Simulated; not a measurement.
# TiAl: a line through an energy map

One line of a two-coordinate grid on TiAl (P-6m2, No. 187; 2 atoms in the cell): lattice constant a (and b) is varied, at lattice constant c = 4.370 Å.

Method: DFT PBE, scalar-relativistic, plane waves, PAW.

40 further runs of the same task are left out: 40 set aside as unsound or not needed.

### Step 1. The starting structure

Symmetry: P-6m2, No. 187, hexagonal system. Conventional cell: a = 2.881 Å, b = 2.881 Å, c = 4.648 Å, α = 90.00°, β = 90.00°, γ = 120.00°. Ti (site symmetry -6m2) is surrounded by 6 Al at 2.86 Å and 6 Ti at 2.88 Å. Al (site symmetry -6m2) has 6 Ti at 2.86 Å and 6 Al at 2.88 Å as nearest neighbours.

Structure file:

```
Ti Al
1.0
     2.88097    0.00000    0.00000
    -1.44048    2.49499    0.00000
     0.00000    0.00000    4.64841
Ti Al
1 1
Cartesian
  0.0000 0.0000 0.0000
  0.0000 1.6633 2.3242
```

It goes back to an entry of the Materials Project, which need not be the stable form.

This cell was relaxed beforehand with the same method: volume 16.71 Å³/atom, gap on the mesh none (metal).

### Step 2. The scan

The energy is mapped over the lattice constants a and c of the conventional cell.

First coordinate, lattice constant a (and b): 9 values from 2.737 to 3.025 Å. Second coordinate, lattice constant c: 9 values from 4.091 to 5.206 Å.

Nothing else is relaxed (symmetry fixes all fractional coordinates). Energies count from the relaxed crystal. Points are written as (first, second).

### Step 3. Point (2.737 Å, 4.370 Å)

Contents of input.yaml:

```yaml
crystal:
  lattice:
    - [2.7369, 0.0, 0.0]
    - [-1.36845, 2.3702249276, 0.0]
    - [0.0, 0.0, 4.3695]
  atoms:
    - { symbol: Ti, position: [0.0, 0.0, 0.0] }
    - { symbol: Al, position: [0.3333333333, 0.6666666667, 0.5] }
basis:
  ecutwfc: 520.0
kpoints:
  mp_grid: { grid: [18, 18, 10] }
hamiltonian:
  xc: pbe
  pseudopotentials: { kind: paw, paw: { folder: soft_1 } }
scf:
  occupations: { method: gaussian, width: 0.15 }
output:
  forces: true
  stress: true
  eigenvalues: true
```

Started as:

```console
dft run input.yaml --threads 1 --pin off --max-ram 2048MiB --backend cpu --events-out ev --progress --plain --runs-dir out
```

Log:

```text
Warning: RAYON_NUM_THREADS=1 ignored (pool sized by the plan → 1); use --threads N
Engine: dft, x86_64-unknown-linux-gnu
Pseudopotentials: kind: paw
Pseudopotential: Ti, paw, valence charge 12, recommended cutoff 420 eV (normal), <dir>
Pseudopotential: Al, paw, valence charge 3, recommended cutoff 420 eV (normal), <dir>
Functional definition: PBE
  parameter kappa = 0.804
  parameter beta = 0.06672455060314922
  exchange = pbe_x(kappa = kappa, mu = beta*pi^2/3)
  correlation = pbe_c(beta = beta)
Crystal: 2 atoms, lattice volume = 28.345 Å³
Basis set: ecut = 520 eV, 761 PW (Γ), exchange–correlation on 48×48×72 points (8 copies of the dense FFT grid, shifted against one another)
Bands: 12, of which v1, the nominal top of the filled ones, is band 8 counted from 1 (7 counted from 0)
Symmetry: 12 space group operations
Space group: P-6m2 (ITA 187), of the structure as read, at distance tolerance 3.0e-5 Å
k-points: 222 of 3240 (time reversal used)
Non-local potential: Ti, projectors of the file, l = 0: 3, l = 1: 2, l = 2: 3, l = 3: 1
Non-local potential: Al, projectors of the file, l = 0: 2, l = 1: 2, l = 2: 1
PAW form: soft (Blöchl's): semilocal exchange-correlation on the pseudo side does not see the compensation charge
PAW one-centre angular grid: Ti, 590 points (default); XC on 64 Gauss nodes
PAW one-centre angular grid: Al, 110 points (default); XC on 64 Gauss nodes
Initial density: superposition of atomic densities (chi_scale 0.1, normalization cell, long waves kept (reshape's long-wave potential 0.00 eV rms))
Initial wavefunctions: pseudopotential atomic-orbital guess
Functional: x = pbe(κ = 0.804, μ = 0.2195149727645171), c = pbe(β = 0.06672455060314922)
SCF iter   1: F=—  HF=-3037.643958 eV  |F-HF|=—  |Δ(HF+E_count)|=         —  Δρ=4.25e-2  dr2=7.35e-1  ethr=3.10e-3  ⟨swp⟩=5.0  Hψ=13503  notcnv=0
preconditioner: auto → none  [metal: Δε(μ)=0.004 eV  Ē_g=5.902 eV  σ=0.150 eV  W_gap=0.02  n_scr=2 (ndim 8)  ℏωp=18.5 eV  f_vac=0.000  D(μ)=2.38/eV (n_scr^D=22)  sad-step TF]
SCF iter   2: F=—  HF=-3037.477258 eV  |F-HF|=—  |Δ(HF+E_count)|=   1.67e-1  Δρ=2.42e-2  dr2=3.74e-1  ethr=3.10e-3  ⟨swp⟩=2.0  Hψ=5337  notcnv=0  defer=37
SCF iter   3: F=—  HF=-3037.356714 eV  |F-HF|=—  |Δ(HF+E_count)|=   1.21e-1  Δρ=6.48e-3  dr2=1.62e-2  ethr=2.49e-3  ⟨swp⟩=2.0  Hψ=4336  notcnv=0  defer=37
SCF iter   4: F=—  HF=-3037.351633 eV  |F-HF|=—  |Δ(HF+E_count)|=   5.08e-3  Δρ=1.31e-3  dr2=5.51e-4  ethr=1.08e-4  ⟨swp⟩=2.3  Hψ=6017  notcnv=0  defer=37
SCF iter   5: F=—  HF=-3037.351478 eV  |F-HF|=—  |Δ(HF+E_count)|=   1.54e-4  Δρ=2.61e-4  dr2=1.88e-5  ethr=3.67e-6  ⟨swp⟩=2.3  Hψ=3483  notcnv=0  defer=37
SCF iter   6: F=—  HF=-3037.351485 eV  |F-HF|=—  |Δ(HF+E_count)|=   6.69e-6  Δρ=4.09e-5  dr2=3.37e-7  ethr=1.25e-7  ⟨swp⟩=2.4  Hψ=3634  notcnv=0  defer=37
SCF iter   7: F=-3037.351485 eV  HF=-3037.351485 eV  |F-HF|=4.04e-10  |Δ(HF+E_count)|=   1.49e-7  Δρ=3.32e-6  dr2=1.85e-9  ethr=6.67e-10  ⟨swp⟩=5.6  Hψ=11333  notcnv=0
SCF 1 converged in 7 iterations: F = -3037.351485 eV  dr2 = 1.85e-9
SCF converged after 7 iterations
Free energy (F): -3037.351485 eV
Harris-Foulkes:  -3037.351485 eV  (|F-HF|=4.04e-10)
Internal energy: -3037.324957 eV  (E = F + TS)
E sigma→0 (E₀):  -3037.338221 eV
Entropy (-TS):   -0.026528 eV (-13.264 meV/atom)
Fermi energy:    12.603569 eV
--- Per-component energies (eV) ---
  E_band       = -136.090952
  E_kinetic    = 310.760209
  E_local      = -1130.042353  (includes V_loc(G=0)·N_el)
  E_nonlocal   = 72.515372
  E_hartree    = 484.078948
  E_xc         = -156.626413
  E_vxc        = -178.312415  (∫ρ·V_xc dr)
  E_paw        = -1512.962687  (= ΣΔE_a)
  E_vpaw       = -179.169869  (= ΣTr[D̂ρ^β])
  E_aug_tail   = -0.000024  (compensation charges beyond the density's cutoff)
  E_ewald      = -1105.048009
  E_smearing   = -0.026528  (= −TS)
  E_closure    = -0.000000  (closes the sum)
  Σ components = -3037.351485   (vs F -3037.351485, Δ=0.00e0)
--- Forces (eV/Å), atoms counted from 1 ---
  atom   1  Ti     0.00000000    -0.00000000     0.00000000
  atom   2  Al     0.00000000    -0.00000000    -0.00000000
  max |Σ_I F_I| component: 5.78e-17 eV/Å
--- Stress (GPa, compression-positive) ---
       21.858230       0.000000      -0.000000
        0.000000      21.858230      -0.000000
       -0.000000      -0.000000      28.709616
  P = ⅓ Tr σ = 24.1420 GPa (241.420 kbar)
--- Band table (eV; the first three rows and the last of 222) ---
  k-point 0: bands = ["-43.5184", "-19.8998", "-19.2910", "-19.2910", "2.9359", "10.2058", "10.9295", "14.0600", "14.0600", "15.8746", "15.8746", "17.6569"]
  k-point 1: bands = ["-43.5184", "-19.9010", "-19.2910", "-19.2910", "3.0133", "9.6798", "11.2915", "14.0615", "14.0615", "15.8630", "15.8630", "17.8801"]
  k-point 2: bands = ["-43.5183", "-19.9042", "-19.2910", "-19.2910", "3.2351", "8.8362", "11.6992", "14.0654", "14.0654", "15.8332", "15.8332", "18.4813"]
  k-point 221: bands = ["-43.3302", "-19.9216", "-19.9149", "-19.7266", "10.1066", "10.4775", "11.8740", "11.9655", "12.6369", "14.0613", "16.5840", "18.4837"]
```

It took 2.9 s on 1 thread of AMD EPYC 9R45 (Zen 5), shared host; peak memory 0.47 GiB.

On the map this point reads 170 meV/atom.

### Step 4. The run at (2.773 Å, 4.370 Å)

Changes to input.yaml since step 3:

```diff
@@ -2,4 +2,4 @@
   lattice:
-    - [2.7369, 0.0, 0.0]
-    - [-1.36845, 2.3702249276, 0.0]
+    - [2.7729, 0.0, 0.0]
+    - [-1.38645, 2.4014018422, 0.0]
     - [0.0, 0.0, 4.3695]
```

Started as:

```console
dft run input.yaml --threads 1 --pin off --max-ram 2048MiB --backend cpu --events-out ev --progress --plain --runs-dir out
```

Log:

```text
[... 32 lines left out ...]
SCF 1 converged in 7 iterations: F = -3037.442412 eV  dr2 = 2.36e-9
SCF converged after 7 iterations
Free energy (F): -3037.442412 eV
Harris-Foulkes:  -3037.442412 eV  (|F-HF|=3.54e-10)
Internal energy: -3037.415012 eV  (E = F + TS)
E sigma→0 (E₀):  -3037.428712 eV
Entropy (-TS):   -0.027401 eV (-13.700 meV/atom)
Fermi energy:    12.205904 eV
--- Per-component energies (eV) ---
  E_band       = -142.193843
  E_kinetic    = 309.376057
  E_local      = -1135.793793  (includes V_loc(G=0)·N_el)
  E_nonlocal   = 72.188541
  E_hartree    = 484.242482
  E_xc         = -156.178117
  E_vxc        = -177.715099  (∫ρ·V_xc dr)
  E_paw        = -1512.681569  (= ΣΔE_a)
  E_vpaw       = -178.734857  (= ΣTr[D̂ρ^β])
  E_aug_tail   = -0.000025  (compensation charges beyond the density's cutoff)
  E_ewald      = -1098.568587
  E_smearing   = -0.027401  (= −TS)
  E_closure    = -0.000000  (closes the sum)
  Σ components = -3037.442412   (vs F -3037.442412, Δ=0.00e0)
--- Forces (eV/Å), atoms counted from 1 ---
  atom   1  Ti     0.00000000     0.00000000     0.00000000
  atom   2  Al     0.00000000     0.00000000     0.00000000
  max |Σ_I F_I| component: 7.86e-17 eV/Å
--- Stress (GPa, compression-positive) ---
       17.055574       0.000000      -0.000000
        0.000000      17.055574       0.000000
       -0.000000       0.000000      25.080275
  P = ⅓ Tr σ = 19.7305 GPa (197.305 kbar)
--- Band table (eV; the first three rows and the last of 222) ---
  k-point 0: bands = ["-43.9727", "-20.3474", "-19.7955", "-19.7955", "2.7071", "9.8876", "10.6588", "13.6243", "13.6243", "15.3402", "15.3402", "17.2904"]
  k-point 1: bands = ["-43.9727", "-20.3485", "-19.7955", "-19.7955", "2.7845", "9.3721", "11.0093", "13.6260", "13.6260", "15.3281", "15.3281", "17.5189"]
  k-point 2: bands = ["-43.9726", "-20.3515", "-19.7954", "-19.7954", "3.0064", "8.5302", "11.4129", "13.6304", "13.6304", "15.2967", "15.2967", "18.1349"]
  k-point 221: bands = ["-43.8109", "-20.3555", "-20.3492", "-20.1964", "9.7782", "10.0606", "11.5083", "11.5293", "12.2333", "13.6486", "16.1885", "17.9045"]
```

Wall time 2.9 s (1 thread of AMD EPYC 9R45 (Zen 5), shared host); peak memory 0.47 GiB.

Energy on the map's scale: 124 meV/atom.

### Step 5. Grid point (2.809 Å, 4.370 Å)

Changes to input.yaml since step 4:

```diff
@@ -2,4 +2,4 @@
   lattice:
-    - [2.7729, 0.0, 0.0]
-    - [-1.38645, 2.4014018422, 0.0]
+    - [2.8089, 0.0, 0.0]
+    - [-1.40445, 2.4325787567, 0.0]
     - [0.0, 0.0, 4.3695]
```

Started as:

```console
dft run input.yaml --threads 1 --pin off --max-ram 2048MiB --backend cpu --events-out ev --progress --plain --runs-dir out
```

Log:

```text
Warning: RAYON_NUM_THREADS=1 ignored (pool sized by the plan → 1); use --threads N
[... 9 set-up lines as earlier in the session ...]
Crystal: 2 atoms, lattice volume = 29.856 Å³
Basis set: ecut = 520 eV, 797 PW (Γ), exchange–correlation on 48×48×72 points (8 copies of the dense FFT grid, shifted against one another)
Bands: 12, of which v1, the nominal top of the filled ones, is band 8 counted from 1 (7 counted from 0)
[... 1 set-up line as earlier in the session ...]
Space group: P-6m2 (ITA 187), of the structure as read, at distance tolerance 3.1e-5 Å
k-points: 222 of 3240 (time reversal used)
[... 8 set-up lines as earlier in the session ...]
SCF iter   1: F=—  HF=-3037.798706 eV  |F-HF|=—  |Δ(HF+E_count)|=         —  Δρ=4.32e-2  dr2=7.31e-1  ethr=3.10e-3  ⟨swp⟩=5.0  Hψ=13459  notcnv=0
preconditioner: auto → none  [metal: Δε(μ)=0.007 eV  Ē_g=5.703 eV  σ=0.150 eV  W_gap=0.03  n_scr=2 (ndim 8)  ℏωp=18.0 eV  f_vac=0.000  D(μ)=2.42/eV (n_scr^D=22)  sad-step TF]
SCF iter   2: F=—  HF=-3037.626046 eV  |F-HF|=—  |Δ(HF+E_count)|=   1.73e-1  Δρ=2.34e-2  dr2=3.12e-1  ethr=3.10e-3  ⟨swp⟩=2.0  Hψ=5332  notcnv=0  defer=38
SCF iter   3: F=—  HF=-3037.517161 eV  |F-HF|=—  |Δ(HF+E_count)|=   1.09e-1  Δρ=5.48e-3  dr2=1.44e-2  ethr=2.08e-3  ⟨swp⟩=2.0  Hψ=4343  notcnv=0  defer=38
SCF iter   4: F=—  HF=-3037.513097 eV  |F-HF|=—  |Δ(HF+E_count)|=   4.06e-3  Δρ=1.38e-3  dr2=7.13e-4  ethr=9.60e-5  ⟨swp⟩=2.3  Hψ=5949  notcnv=0  defer=35
SCF iter   5: F=—  HF=-3037.512892 eV  |F-HF|=—  |Δ(HF+E_count)|=   2.05e-4  Δρ=2.63e-4  dr2=2.44e-5  ethr=4.76e-6  ⟨swp⟩=2.2  Hψ=3444  notcnv=0  defer=35
SCF iter   6: F=—  HF=-3037.512896 eV  |F-HF|=—  |Δ(HF+E_count)|=   3.97e-6  Δρ=4.16e-5  dr2=4.07e-7  ethr=1.62e-7  ⟨swp⟩=2.3  Hψ=3629  notcnv=0  defer=35
SCF iter   7: F=-3037.512896 eV  HF=-3037.512896 eV  |F-HF|=1.18e-10  |Δ(HF+E_count)|=   1.71e-7  Δρ=3.97e-6  dr2=3.16e-9  ethr=6.67e-10  ⟨swp⟩=5.5  Hψ=11496  notcnv=0
SCF 1 converged in 7 iterations: F = -3037.512896 eV  dr2 = 3.16e-9
SCF converged after 7 iterations
Free energy (F): -3037.512896 eV
Harris-Foulkes:  -3037.512896 eV  (|F-HF|=1.18e-10)
Internal energy: -3037.484680 eV  (E = F + TS)
E sigma→0 (E₀):  -3037.498788 eV
Entropy (-TS):   -0.028216 eV (-14.108 meV/atom)
Fermi energy:    11.826378 eV
--- Per-component energies (eV) ---
  E_band       = -148.098870
  E_kinetic    = 308.061194
  E_local      = -1141.817266  (includes V_loc(G=0)·N_el)
  E_nonlocal   = 71.895037
  E_hartree    = 484.615363
  E_xc         = -155.741597
  E_vxc        = -177.133246  (∫ρ·V_xc dr)
  E_paw        = -1512.423406  (= ΣΔE_a)
  E_vpaw       = -178.335796  (= ΣTr[D̂ρ^β])
  E_aug_tail   = -0.000027  (compensation charges beyond the density's cutoff)
  E_ewald      = -1092.073978
  E_smearing   = -0.028216  (= −TS)
  E_closure    = 0.000000  (closes the sum)
  Σ components = -3037.512896   (vs F -3037.512896, Δ=0.00e0)
--- Forces (eV/Å), atoms counted from 1 ---
  atom   1  Ti    -0.00000000     0.00000000     0.00000000
  atom   2  Al     0.00000000     0.00000000     0.00000000
  max |Σ_I F_I| component: 4.63e-17 eV/Å
--- Stress (GPa, compression-positive) ---
       12.732129       0.000000       0.000000
        0.000000      12.732129       0.000000
        0.000000       0.000000      21.657182
  P = ⅓ Tr σ = 15.7071 GPa (157.071 kbar)
--- Band table (eV; the first three rows and the last of 222) ---
  k-point 0: bands = ["-44.4144", "-20.7826", "-20.2806", "-20.2806", "2.4866", "9.5858", "10.3992", "13.2030", "13.2030", "14.8260", "14.8260", "16.9299"]
  k-point 1: bands = ["-44.4144", "-20.7837", "-20.2806", "-20.2806", "2.5639", "9.0796", "10.7387", "13.2049", "13.2049", "14.8132", "14.8132", "17.1643"]
  k-point 2: bands = ["-44.4143", "-20.7865", "-20.2805", "-20.2805", "2.7861", "8.2392", "11.1367", "13.2099", "13.2099", "14.7802", "14.7802", "17.7966"]
  k-point 221: bands = ["-44.2752", "-20.7780", "-20.7721", "-20.6511", "9.4616", "9.6558", "11.1116", "11.1549", "11.8480", "13.2499", "15.8024", "17.3454"]
```

It took 3 s on 1 thread of AMD EPYC 9R45 (Zen 5), shared host; peak memory 0.47 GiB.

That is 89 meV/atom from the zero.

### Step 6. Grid point (2.845 Å, 4.370 Å)

Changes to input.yaml since step 5:

```diff
@@ -2,4 +2,4 @@
   lattice:
-    - [2.8089, 0.0, 0.0]
-    - [-1.40445, 2.4325787567, 0.0]
+    - [2.845, 0.0, 0.0]
+    - [-1.4225, 2.4638422738, 0.0]
     - [0.0, 0.0, 4.3695]
```

Started as:

```console
dft run input.yaml --threads 1 --pin off --max-ram 2048MiB --backend cpu --events-out ev --progress --plain --runs-dir out
```

Log:

```text
[... 32 lines left out ...]
SCF 1 converged in 7 iterations: F = -3037.564689 eV  dr2 = 4.56e-9
SCF converged after 7 iterations
Free energy (F): -3037.564689 eV
Harris-Foulkes:  -3037.564689 eV  (|F-HF|=4.16e-10)
Internal energy: -3037.535577 eV  (E = F + TS)
E sigma→0 (E₀):  -3037.550133 eV
Entropy (-TS):   -0.029112 eV (-14.556 meV/atom)
Fermi energy:    11.462663 eV
--- Per-component energies (eV) ---
  E_band       = -153.826082
  E_kinetic    = 306.810850
  E_local      = -1148.110695  (includes V_loc(G=0)·N_el)
  E_nonlocal   = 71.632234
  E_hartree    = 485.188120
  E_xc         = -155.315606
  E_vxc        = -176.565225  (∫ρ·V_xc dr)
  E_paw        = -1512.186486  (= ΣΔE_a)
  E_vpaw       = -177.970022  (= ΣTr[D̂ρ^β])
  E_aug_tail   = -0.000027  (compensation charges beyond the density's cutoff)
  E_ewald      = -1085.553968
  E_smearing   = -0.029112  (= −TS)
  E_closure    = -0.000000  (closes the sum)
  Σ components = -3037.564689   (vs F -3037.564689, Δ=0.00e0)
--- Forces (eV/Å), atoms counted from 1 ---
  atom   1  Ti     0.00000000    -0.00000000     0.00000000
  atom   2  Al     0.00000000    -0.00000000    -0.00000000
  max |Σ_I F_I| component: 5.78e-17 eV/Å
--- Stress (GPa, compression-positive) ---
        8.833063       0.000000       0.000000
        0.000000       8.833063      -0.000000
        0.000000      -0.000000      18.439281
  P = ⅓ Tr σ = 12.0351 GPa (120.351 kbar)
--- Band table (eV; the first three rows and the last of 222) ---
  k-point 0: bands = ["-44.8445", "-21.2067", "-20.7483", "-20.7483", "2.2733", "9.2982", "10.1493", "12.7946", "12.7946", "14.3298", "14.3298", "16.5748"]
  k-point 1: bands = ["-44.8444", "-21.2077", "-20.7483", "-20.7483", "2.3506", "8.8004", "10.4781", "12.7967", "12.7967", "14.3164", "14.3164", "16.8156"]
  k-point 2: bands = ["-44.8443", "-21.2104", "-20.7483", "-20.7483", "2.5730", "7.9616", "10.8692", "12.8024", "12.8024", "14.2817", "14.2817", "17.4654"]
  k-point 221: bands = ["-44.7248", "-21.1900", "-21.1843", "-21.0922", "9.1555", "9.2618", "10.7103", "10.8124", "11.4789", "12.8639", "15.4246", "16.8042"]
```

Wall time 3 s (1 thread of AMD EPYC 9R45 (Zen 5), shared host); peak memory 0.48 GiB.

Energy on the map's scale: 63 meV/atom.

### Step 7. The same system, input altered

Changes to input.yaml since step 6:

```diff
@@ -11,3 +11,3 @@
 kpoints:
-  mp_grid: { grid: [18, 18, 10] }
+  mp_grid: { grid: [18, 17, 11] }
 hamiltonian:
@@ -17,5 +17,6 @@
   occupations: { method: gaussian, width: 0.15 }
+  max_iter: 100
 output:
   forces: true
+  eigenvalues: true
   stress: true
-  eigenvalues: true
```

Started as:

```console
dft run input.yaml --threads 1 --pin off --max-ram 2048MiB --backend cpu --events-out ev --progress --plain --runs-dir out
```

Log:

```text
Warning: crystal.symmetry: narrowed to the stabiliser of the k-point mesh — unitary ops 12 → 2; excluded 10 operations that carry a point of the 18×17×11 mesh (shift [0, 0, 0]) off the mesh (the run samples exactly the mesh kpoints.mp_grid names, as under crystal.symmetry.detect: false, and its converged state has the mesh's symmetry, not the crystal's; ε∞, the Born charges and the force constants of a linear response (`dielectric:` by the response, `phonons.method: dfpt`) are averaged over those of the crystal's operations that the state keeps within a tolerance, where `mesh_tensors`, `unaveraged_element` or `gamma_mean_max_change_ev_ang2` stands beside them; a row that `dielectric.field_direction` solves alone is averaged likewise, with nothing beside; a Γ-centred mesh of equal divisions is mapped onto itself by every operation and keeps the whole group, as does a half-shifted one under kpoints.further_shifts: images)
Warning: RAYON_NUM_THREADS=1 ignored (pool sized by the plan → 1); use --threads N
[... 9 set-up lines as earlier in the session ...]
Crystal: 2 atoms, lattice volume = 30.629 Å³
Basis set: ecut = 520 eV, 821 PW (Γ), exchange–correlation on 48×48×72 points (8 copies of the dense FFT grid, shifted against one another)
Bands: 12, of which v1, the nominal top of the filled ones, is band 8 counted from 1 (7 counted from 0)
Symmetry: 2 space group operations
k-points: 924 of 3366 (time reversal used)
[... 8 set-up lines as earlier in the session ...]
SCF iter   1: F=—  HF=-3037.848292 eV  |F-HF|=—  |Δ(HF+E_count)|=         —  Δρ=4.36e-2  dr2=7.39e-1  ethr=3.10e-3  ⟨swp⟩=4.9  Hψ=55736  notcnv=0
preconditioner: auto → none  [metal: Δε(μ)=0.005 eV  Ē_g=5.607 eV  σ=0.150 eV  W_gap=0.02  n_scr=2 (ndim 8)  ℏωp=17.8 eV  f_vac=0.000  D(μ)=2.44/eV (n_scr^D=22)  sad-step TF]
SCF iter   2: F=—  HF=-3037.672998 eV  |F-HF|=—  |Δ(HF+E_count)|=   1.75e-1  Δρ=2.32e-2  dr2=2.93e-1  ethr=3.10e-3  ⟨swp⟩=2.0  Hψ=22190  notcnv=0  defer=111
SCF iter   3: F=—  HF=-3037.568566 eV  |F-HF|=—  |Δ(HF+E_count)|=   1.04e-1  Δρ=5.21e-3  dr2=1.40e-2  ethr=1.96e-3  ⟨swp⟩=2.0  Hψ=18191  notcnv=0  defer=111
SCF iter   4: F=—  HF=-3037.564775 eV  |F-HF|=—  |Δ(HF+E_count)|=   3.79e-3  Δρ=1.43e-3  dr2=8.38e-4  ethr=9.33e-5  ⟨swp⟩=2.4  Hψ=24843  notcnv=0  defer=98
SCF iter   5: F=—  HF=-3037.564535 eV  |F-HF|=—  |Δ(HF+E_count)|=   2.39e-4  Δρ=2.74e-4  dr2=3.20e-5  ethr=5.59e-6  ⟨swp⟩=2.2  Hψ=14359  notcnv=0  defer=98
SCF iter   6: F=—  HF=-3037.564538 eV  |F-HF|=—  |Δ(HF+E_count)|=   2.44e-6  Δρ=4.43e-5  dr2=5.54e-7  ethr=2.13e-7  ⟨swp⟩=2.3  Hψ=15142  notcnv=0  defer=98
SCF iter   7: F=-3037.564538 eV  HF=-3037.564538 eV  |F-HF|=5.28e-10  |Δ(HF+E_count)|=   1.47e-7  Δρ=4.49e-6  dr2=4.70e-9  ethr=6.67e-10  ⟨swp⟩=5.4  Hψ=48069  notcnv=0
SCF 1 converged in 7 iterations: F = -3037.564538 eV  dr2 = 4.70e-9
SCF converged after 7 iterations
Free energy (F): -3037.564538 eV
Harris-Foulkes:  -3037.564538 eV  (|F-HF|=5.28e-10)
Internal energy: -3037.534704 eV  (E = F + TS)
E sigma→0 (E₀):  -3037.549621 eV
Entropy (-TS):   -0.029834 eV (-14.917 meV/atom)
Fermi energy:    11.464909 eV
--- Per-component energies (eV) ---
  E_band       = -153.813024
  E_kinetic    = 306.821542
  E_local      = -1148.135081  (includes V_loc(G=0)·N_el)
  E_nonlocal   = 71.635038
  E_hartree    = 485.203570
  E_xc         = -155.316137
  E_vxc        = -176.566025  (∫ρ·V_xc dr)
  E_paw        = -1512.189641  (= ΣΔE_a)
  E_vpaw       = -177.976124  (= ΣTr[D̂ρ^β])
  E_aug_tail   = -0.000027  (compensation charges beyond the density's cutoff)
  E_ewald      = -1085.553968
  E_smearing   = -0.029834  (= −TS)
  E_closure    = 0.000000  (closes the sum)
  Σ components = -3037.564538   (vs F -3037.564538, Δ=0.00e0)
--- Forces (eV/Å), atoms counted from 1 ---
  atom   1  Ti    -0.00032402     0.00013183     0.00000000
  atom   2  Al     0.00032305    -0.00013103    -0.00000000
  max |Σ_I F_I| component: 9.69e-7 eV/Å
--- Stress (GPa, compression-positive) ---
        8.815876       0.027510      -0.000000
        0.027510       8.849369      -0.000000
       -0.000000      -0.000000      18.376643
  P = ⅓ Tr σ = 12.0140 GPa (120.140 kbar)
--- Band table (eV; the first three rows and the last of 924) ---
  k-point 0: bands = ["-44.8431", "-21.2052", "-20.7474", "-20.7471", "2.2738", "9.2983", "10.1493", "12.7950", "12.7950", "14.3307", "14.3308", "16.5758"]
  k-point 1: bands = ["-44.8431", "-21.2060", "-20.7473", "-20.7471", "2.3378", "8.8693", "10.4379", "12.7968", "12.7968", "14.3196", "14.3197", "16.7757"]
  k-point 2: bands = ["-44.8430", "-21.2083", "-20.7473", "-20.7470", "2.5234", "8.1194", "10.8081", "12.8016", "12.8016", "14.2900", "14.2901", "17.3249"]
  k-point 923: bands = ["-44.7367", "-21.3743", "-21.1043", "-20.8947", "7.4928", "9.0240", "9.6459", "11.9641", "12.6560", "13.2609", "15.2678", "15.6481"]
```

It took 13 s on 1 thread of AMD EPYC 9R45 (Zen 5), shared host; peak memory 0.84 GiB.

[end of part 1 of 2]
